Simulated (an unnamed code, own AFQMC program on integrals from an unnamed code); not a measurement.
# C₂H₆FGe (doublet): quantum Monte Carlo beside coupled cluster, def2-TZVP, part 2 of 2

unnamed code, Gaussian basis, and an in-house AFQMC program on its integrals; all values are calculated; def2-TZVP, frozen cores. Earlier steps stand in the parts before.

## Step 7: wB97M-V (unrestricted)

in.yaml reads:

```yaml
crystal:
  periodic: [false, false, false]
  atoms:
    - {symbol: C, position_ang: [-1.083695, 1.360874, -0.424572]}
    - {symbol: Ge, position_ang: [0.096786, -0.129282, -0.681775]}
    - {symbol: C, position_ang: [0.818011, -0.802850, 0.985006]}
    - {symbol: F, position_ang: [-0.854301, -1.442053, -1.357052]}
    - {symbol: H, position_ang: [-1.275114, 2.099337, -1.209957]}
    - {symbol: H, position_ang: [-1.652477, 1.496347, 0.501611]}
    - {symbol: H, position_ang: [1.162670, 0.175888, -1.749083]}
    - {symbol: H, position_ang: [-0.002226, -1.044737, 1.676475]}
    - {symbol: H, position_ang: [1.467458, -0.050267, 1.456379]}
    - {symbol: H, position_ang: [1.405889, -1.714358, 0.805869]}
basis:
  gaussian: {orbitals: def2-TZVP}
magnetization: {spin_polarized: true, initial_magnetization: 1}
hamiltonian: {xc: {name: wB97M-V}}
output: {orbitals: {seedname: orbitals}}
```

Launch:

```sh
$ dft run in.yaml --threads 1 --pin off --events-out ev --progress --plain --max-ram 8192MiB --backend cpu
```

The program printed:

```text
Functional definition: wB97M-V
  name "wB97M-V"
  cite "Mardirossian & Head-Gordon, J. Chem. Phys. 144, 214110 (2016) doi:10.1063/1.4952647"
  cite "Becke, J. Chem. Phys. 107, 8554 (1997) doi:10.1063/1.475007"
  cite "Vydrov & Van Voorhis, J. Chem. Phys. 133, 244103 (2010) doi:10.1063/1.3521275"
  # Of w^i u^j: cxij and so on, Table III.
  parameter omega = 0.3/bohr
  parameter cx = 0.15
  parameter cx01 = 1.007
  parameter cx10 = 0.259
  parameter css00 = 0.443
  parameter css04 = -1.437
  parameter css10 = -4.535
  parameter css20 = -3.390
  parameter css43 = 4.278
  parameter cos00 = 1.000
  parameter cos10 = 1.358
  parameter cos20 = 2.924
  parameter cos21 = -8.812
  parameter cos60 = -1.390
  parameter cos61 = 9.142
  parameter b = 6.0
  parameter c = 0.01
  gx(w, u) = 1 - cx + cx01*u + cx10*w
  gss(w, u) = css00 + css04*u^4 + css10*w + css20*w^2 + css43*w^4*u^3
  gos(w, u) = cos00 + cos10*w + (cos20 + cos21*u)*w^2 + (cos60 + cos61*u)*w^6
  exchange = spin_sum(e_x_unif_sr(omega)*gx(b97_w, b97_u_x)) + cx*exact_x_sr(omega) + exact_x_lr(omega)
  correlation = spin_sum(e_c_pw_mod_same_spin*gss(b97_w, b97_u_same))
      + integral(e_c_pw_mod_opposite_spin*gos(b97_w_opposite, b97_u_opposite)) + vv10(b, c)
1166 factors; their error is unknown
291 factors; integrals over basis functions are off by at most 9.1e-6 eV
mean field evaluation 1: about -61398.1920 eV, gradient 3.7e1 eV
mean field evaluation 2: about -61399.2870 eV, gradient 3.7e1 eV
mean field evaluation 4: about -61403.1982 eV, gradient 1.2e0 eV
mean field evaluation 8: about -61403.2145 eV, gradient 5.0e-2 eV
mean field evaluation 16: about -61403.3637 eV, gradient 1.9e-4 eV
mean field -61403.36370100 eV, -2256.5319953168 hartree, gradient 2.8e-5 eV, S^2 0.753447; 0 other end points of the search recorded, 0 dependent functions left out
reference -61403.36374615 eV, -2256.5319969764 hartree; 30, 29 occupied and 147, 148 virtual orbitals, 1166 factors
Total energy: -61403.36374615 eV, -2256.5319969764 hartree
```

Run time: 30 s. Hardware: 1 thread of AMD EPYC 7R13 (Zen 3), shared host; peak memory 4.4 GiB.

From the report: ⟨S²⟩ of the determinant 0.753 (pure doublet: 0.75).

## Step 8: B2PLYP (unrestricted)

Changes to in.yaml since step 7:

```diff
@@ -16,3 +16,3 @@
 magnetization: {spin_polarized: true, initial_magnetization: 1}
-hamiltonian: {xc: {name: wB97M-V}}
-output: {orbitals: {seedname: orbitals}}
+hamiltonian: {xc: {name: B2PLYP}}
+correlation: {electrons: outside_noble_gas}
```

The command is unchanged.

The program printed:

```text
Functional definition: B2PLYP
  name "B2PLYP"
  cite "Grimme, J. Chem. Phys. 124, 034108 (2006) doi:10.1063/1.2148954"
  cite "Becke, Phys. Rev. A 38, 3098 (1988) doi:10.1103/PhysRevA.38.3098"
  cite "Lee, Yang & Parr, Phys. Rev. B 37, 785 (1988) doi:10.1103/PhysRevB.37.785"
  parameter a = 0.53
  parameter c = 0.27
  exchange = (1 - a)*b88_x + a*exact_x
  correlation = (1 - c)*lyp_c + c*(mp2_os + mp2_ss)
1224 factors; integrals over basis functions are off by at most 1.2e-3 eV
mean field evaluation 1: about -61382.3489 eV, gradient 3.8e1 eV
mean field evaluation 2: about -61382.4136 eV, gradient 3.8e1 eV
mean field evaluation 4: about -61387.7043 eV, gradient 4.8e0 eV
mean field evaluation 8: about -61387.7844 eV, gradient 1.5e-1 eV
mean field evaluation 16: about -61387.7847 eV, gradient 2.2e-4 eV
mean field -61387.78466531 eV, -2255.9594763152 hartree, gradient 5.8e-6 eV, S^2 0.756018; 0 other end points of the search recorded, 0 dependent functions left out
17 core orbitals not correlated: weight in the atoms' cores, before any rotation towards them, 0.928 or more for the frozen orbitals, at most 0.070 for the correlated occupied ones
reference -61387.78482877 eV, -2255.9594823222 hartree; 13, 12 occupied and 147, 148 virtual orbitals, 1224 factors
second order -22.17215364 eV of doubles, -0.00000000 eV of singles
Total energy: -61393.77131025 eV, -2256.1794814589 hartree
```

Wall time 14 s (1 thread of AMD EPYC 7R13 (Zen 3), shared host); peak memory 4.4 GiB.

From the report: ⟨S²⟩ of the determinant 0.756 (pure doublet: 0.75).

## Step 9: Phaseless AFQMC, CISD trial on UHF

It reads the integrals that the CCSD(T) run on this determinant wrote.

Launch:

```sh
$ afqmc ham --method phaseless --trial cisd --walkers 300 --populations 10 --least-time 60 --time-step 0.005 --steps-per-block 50 --equilibration-blocks 28 --max-blocks 4000 --target-error 0.0003 --factor-cut 1e-05 --start spin_pure --seed 6382 --release-times 0.21,0.42,0.63,0.9 --release-step 0.03 --release-every 5 --taylor-order 6
```

The program printed:

```text
orbitals 160  electrons 13 12  factors 1180 of 1224
reference energy -2254.11650364 Eh
CCSD correlation -0.71785035 Eh in 13 cycles, weight of the determinant in the CISD state 0.8057
energy of the start -2254.833102 Eh
 block  time / (1/Eh)  mean weight  energy / Eh
     1     0.250  0.9978  -2254.814644
     2     0.500  1.0007  -2254.825330
     3     0.750  1.0005  -2254.834574
     4     1.000  0.9998  -2254.846577
     5     1.250  1.0011  -2254.849905
     6     1.500  0.9990  -2254.857564
     7     1.750  1.0010  -2254.853774
     8     2.000  1.0002  -2254.856898
     9     2.250  0.9993  -2254.860751
    10     2.500  1.0005  -2254.869181
    13     3.250  1.0000  -2254.855659
    17     4.250  0.9993  -2254.856246
    21     5.250  1.0012  -2254.858832
    25     6.250  1.0000  -2254.850715
    29     7.250  1.0017  -2254.855649
    33     8.250  1.0027  -2254.859782
    37     9.250  1.0006  -2254.856184
    41    10.250  1.0019  -2254.855767
    45    11.250  0.9995  -2254.849058
    49    12.250  1.0008  -2254.861349
    53    13.250  0.9993  -2254.860098
    57    14.250  0.9991  -2254.856733
    61    15.250  1.0015  -2254.868014
    65    16.250  0.9987  -2254.857341
    69    17.250  0.9995  -2254.858559
    73    18.250  1.0026  -2254.861937
    77    19.250  1.0020  -2254.857256
    81    20.250  0.9989  -2254.861521
    85    21.250  1.0014  -2254.854998
    89    22.250  1.0016  -2254.858834
    93    23.250  1.0014  -2254.863264
    97    24.250  0.9995  -2254.855504
   101    25.250  1.0031  -2254.865621
   105    26.250  1.0030  -2254.853610
   109    27.250  0.9981  -2254.857334
   113    28.250  1.0007  -2254.861935
   117    29.250  0.9980  -2254.860617
   121    30.250  1.0005  -2254.868715
   125    31.250  0.9999  -2254.868643
   129    32.250  0.9998  -2254.866825
   133    33.250  0.9961  -2254.856792
   137    34.250  1.0015  -2254.858907
   141    35.250  1.0011  -2254.874391
   145    36.250  1.0006  -2254.868208
   149    37.250  1.0002  -2254.864994
   153    38.250  1.0009  -2254.858583
   157    39.250  0.9992  -2254.858705
   161    40.250  0.9988  -2254.851521
   165    41.250  1.0019  -2254.871104
   169    42.250  0.9998  -2254.859742
   173    43.250  0.9990  -2254.861694
   177    44.250  0.9998  -2254.859299
   181    45.250  1.0011  -2254.858716
error from the spread of 10 populations
released: time / (1/Eh)  energy / Eh  error  mean overlap
  0.21  -2254.860091  0.000762  0.9881
  0.42  -2254.860502  0.001305  0.9816
  0.63  -2254.859255  0.001030  0.9808
  0.90  -2254.859468  0.001356  0.9757
energy -2254.860611 +/- 0.000752 Eh
```

Energy -61357.8830 ± 0.0205 eV. Caveats: constraint bias not in the error; error above the target.

## Step 10: Phaseless AFQMC, single-determinant trial on UHF

It reads the integrals that the CCSD(T) run on this determinant wrote.

Launch:

```sh
$ afqmc ham --method phaseless --trial hf --walkers 300 --populations 10 --least-time 40 --time-step 0.005 --steps-per-block 20 --equilibration-blocks 112 --max-blocks 4000 --target-error 0.0014999999999999998 --factor-cut 1e-05 --start spin_pure --seed 2241 --taylor-order 6
```

The program printed:

```text
orbitals 160  electrons 13 12  factors 1180 of 1224
reference energy -2254.11650364 Eh
CCSD correlation -0.71785035 Eh in 13 cycles, weight of the determinant in the CISD state 0.8057
energy of the start -2254.116779 Eh
 block  time / (1/Eh)  mean weight  energy / Eh
     1     0.100  1.0029  -2254.357280
     2     0.200  1.0059  -2254.495000
     3     0.300  1.0079  -2254.575049
     4     0.400  1.0043  -2254.655147
     5     0.500  1.0029  -2254.715568
     6     0.600  1.0042  -2254.746883
     7     0.700  1.0052  -2254.779195
     8     0.800  1.0021  -2254.779484
     9     0.900  0.9998  -2254.784338
    10     1.000  1.0026  -2254.793033
    15     1.500  0.9979  -2254.788052
    29     2.900  0.9977  -2254.850084
    43     4.300  1.0007  -2254.871689
    57     5.700  0.9971  -2254.865008
    71     7.100  0.9978  -2254.857163
    85     8.500  0.9999  -2254.835736
    99     9.900  0.9986  -2254.833141
   113    11.300  1.0014  -2254.882559
   127    12.700  1.0038  -2254.873078
   141    14.100  1.0013  -2254.880472
   155    15.500  0.9972  -2254.846337
   169    16.900  0.9992  -2254.878287
   183    18.300  0.9986  -2254.828041
   197    19.700  0.9986  -2254.835580
   211    21.100  0.9986  -2254.855710
   225    22.500  0.9983  -2254.916754
   239    23.900  0.9978  -2254.872471
   253    25.300  1.0020  -2254.886839
   267    26.700  0.9974  -2254.876156
   281    28.100  1.0001  -2254.867176
   295    29.500  1.0013  -2254.893952
   309    30.900  0.9977  -2254.924002
   323    32.300  0.9994  -2254.852473
   337    33.700  0.9995  -2254.872138
   351    35.100  0.9993  -2254.830641
   365    36.500  1.0016  -2254.853612
   379    37.900  0.9999  -2254.849409
   393    39.300  0.9992  -2254.881927
   407    40.700  0.9999  -2254.906018
   421    42.100  1.0017  -2254.851197
   435    43.500  0.9996  -2254.902799
   449    44.900  1.0015  -2254.889544
   463    46.300  1.0006  -2254.896706
   477    47.700  1.0011  -2254.873967
   491    49.100  1.0010  -2254.900143
   505    50.500  0.9996  -2254.898414
   519    51.900  0.9960  -2254.854374
   533    53.300  0.9998  -2254.861030
   547    54.700  0.9992  -2254.856304
   561    56.100  1.0010  -2254.884437
   575    57.500  1.0015  -2254.863480
error from the spread of 10 populations
energy -2254.867681 +/- 0.002238 Eh
```

Energy -61358.0754 ± 0.0609 eV. Caveats: constraint bias not in the error.

## Step 11: AFQMC on the ladder

On the UHF determinant, counted from CCSD(T) (a yardstick, not exact):

```
                                                             level  energy (eV)  from CCSD(T) (kJ/mol)  statistical error (kJ/mol)
                                                                HF  -61337.6348                +1946.0                                     
                                                               MP2  -61355.9904                 +175.0                                     
                                                              CCSD  -61357.1685                  +61.3                                     
                                                           CCSD(T)  -61357.8037                    0.0                                     
              Phaseless AFQMC, CISD trial, step 0.005, 300 walkers  -61357.8830                   -7.7                         2.0
Phaseless AFQMC, single-determinant trial, step 0.005, 300 walkers  -61358.0754                  -26.2                         5.9
```

The functionals' totals stand on their own zeros and serve differences with other points: PBE -61394.251 eV; r2SCAN -61406.059 eV; PBE0 -61396.225 eV; B3LYP -61410.134 eV; wB97M-V -61403.364 eV; B2PLYP -61393.771 eV.

## Step 12: Summary of results

The summary covers parts 1 to 2.

| quantity | value |
| --- | --- |
| Phaseless AFQMC, CISD trial on UHF from CCSD(T) | -7.7 ± 2.0 kJ/mol |
| Phaseless AFQMC, single-determinant trial on UHF from CCSD(T) | -26.2 ± 5.9 kJ/mol |

**Reading.** On UHF the phaseless walk with the CISD trial lies -7.7 kJ/mol from CCSD(T), 4 times its error bar. Error bars are statistical and leave out the constraint, the time step and what remains of the start.
